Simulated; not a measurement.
**Ionising magnesium step by step, Mg to Mg¹¹⁺**

How much does each further electron of magnesium cost? Each ion is computed in its NIST ground configuration. Each value is a difference of total energies (Δ-SCF).

Program: a radial shooting solver on a logarithmic mesh, Libxc functionals. Level of theory: scalar-relativistic Kohn-Sham, BLYP, spin-polarised, spherical densities, finite nucleus; open shells are filled with parallel spins first. These are calculated values, not measurements, unless marked.

## 1. Starting point

```
element             : magnesium (Z = 12)
charges             : 0 to 11
first configuration : [Ne] 3s2
last configuration  : 1s1
```

The outer shells:

Mg
```
[Ne] core
3s [↑↓]
```

Mg¹¹⁺
```
1s [↑ ]
```

## 2. Mg, [Ne] 3s2

Input:

```text
Z 12
configuration [Ne] 3s2
relativity scalar-relativistic
functional b88,lyp
spin polarised
nucleus finite rms 3.057 fm
c 137.035999084
```

## 3. Mg⁺, [Ne] 3s1

Input: that of step 2 with these lines changed.

```diff
@@ -1,3 +1,3 @@
 Z 12
-configuration [Ne] 3s2
+configuration [Ne] 3s1
 relativity scalar-relativistic
```

## 4. Mg²⁺, [Ne]

Input: that of step 3 with these lines changed.

```diff
@@ -1,3 +1,3 @@
 Z 12
-configuration [Ne] 3s1
+configuration [Ne] 3s0 3p0
 relativity scalar-relativistic
```

## 5. Mg³⁺, [He] 2s2 2p5

Input: that of step 4 with these lines changed.

```diff
@@ -1,3 +1,3 @@
 Z 12
-configuration [Ne] 3s0 3p0
+configuration [He] 2s2 2p5
 relativity scalar-relativistic
```

## 6. Mg⁴⁺, [He] 2s2 2p4

Input: that of step 5 with these lines changed.

```diff
@@ -1,3 +1,3 @@
 Z 12
-configuration [He] 2s2 2p5
+configuration [He] 2s2 2p4
 relativity scalar-relativistic
```

## 7. Mg⁵⁺, [He] 2s2 2p3

Input: that of step 6 with these lines changed.

```diff
@@ -1,3 +1,3 @@
 Z 12
-configuration [He] 2s2 2p4
+configuration [He] 2s2 2p3
 relativity scalar-relativistic
```

## 8. Mg⁶⁺, [He] 2s2 2p2

Input: that of step 7 with these lines changed.

```diff
@@ -1,3 +1,3 @@
 Z 12
-configuration [He] 2s2 2p3
+configuration [He] 2s2 2p2
 relativity scalar-relativistic
```

## 9. Mg⁷⁺, [He] 2s2 2p1

Input: that of step 8 with these lines changed.

```diff
@@ -1,3 +1,3 @@
 Z 12
-configuration [He] 2s2 2p2
+configuration [He] 2s2 2p1 3s0 3p0
 relativity scalar-relativistic
```

## 10. Mg⁸⁺, [He] 2s2

Input:

```text
Z 12
configuration [He] 2s2
relativity scalar-relativistic
functional b88,lyp
spin polarised
nucleus finite rms 3.057 fm
c 137.035999084
```

## 11. Mg⁹⁺, [He] 2s1

Input: that of step 10 with these lines changed.

```diff
@@ -1,3 +1,3 @@
 Z 12
-configuration [He] 2s2
+configuration [He] 2s1
 relativity scalar-relativistic
```

## 12. Mg¹⁰⁺, [He]

Input: that of step 11 with these lines changed.

```diff
@@ -1,3 +1,3 @@
 Z 12
-configuration [He] 2s1
+configuration [He]
 relativity scalar-relativistic
```

## 13. Mg¹¹⁺, 1s1

Input: that of step 12 with these lines changed.

```diff
@@ -1,3 +1,3 @@
 Z 12
-configuration [He]
+configuration 1s1 2s0 2p0
 relativity scalar-relativistic
```

**Question.** What will these runs give? Wanted: for each run, species; configuration; Δ-SCF; −ε(HOMO); NIST; error.

The runs gave:

```
species  configuration  Δ-SCF (eV)  −ε(HOMO) (eV)           NIST (eV)  error (%)
     Mg       [Ne] 3s2       7.640          4.572        7.646 (exp.)       -0.1
    Mg⁺       [Ne] 3s1      15.469         11.842       15.035 (exp.)       +2.9
   Mg²⁺           [Ne]      80.513         66.739       80.144 (exp.)       +0.5
   Mg³⁺   [He] 2s2 2p5      109.74         94.734  109.27 (semi-emp.)       +0.4
   Mg⁴⁺   [He] 2s2 2p4      141.08         125.11  141.33 (semi-emp.)       -0.2
   Mg⁵⁺   [He] 2s2 2p3      187.46         168.76   186.8 (semi-emp.)       +0.4
   Mg⁶⁺   [He] 2s2 2p2      226.24         206.54   225.0 (semi-emp.)       +0.5
   Mg⁷⁺   [He] 2s2 2p1      266.43         246.21  265.92 (semi-emp.)       +0.2
   Mg⁸⁺       [He] 2s2      325.86         309.69  327.99 (semi-emp.)       -0.7
   Mg⁹⁺       [He] 2s1      368.95         351.77     367.49 (theory)       +0.4
  Mg¹⁰⁺           [He]      1762.1         1690.8     1761.8 (theory)       +0.0
  Mg¹¹⁺            1s1      1962.1         1887.0     1962.7 (theory)       -0.0
```

Reference values: NIST Atomic Spectra Database (exp. measured, semi-emp. semi-empirical, theory a theoretical value adopted there). Per unit of the charge left behind, the cost jumps most at Mg¹⁰⁺ ([He]): from 368.95 to 1762.1 eV. There the highest level belongs to another shell. The Δ-SCF values miss the measured or semi-empirical entries by +0.4 % in the signed mean; the largest miss is +2.9 % (Mg⁺). Minus the highest eigenvalue gives 60 to 96 % of the Δ-SCF value along the ladder. Open shells are spherical and high-spin; term and fine-structure splittings are not resolved.

**Sources of the measured values.**

From NIST Atomic Spectra Database: ionisation energy of Mg 7.64624 eV; ionisation energy of Mg⁺ 15.0353 eV; ionisation energy of Mg²⁺ 80.1436 eV.

Cost: 12 timed runs behind this took 0.06 to 0.25 s of wall time each (median 0.16 s), on one thread (processor not recorded).
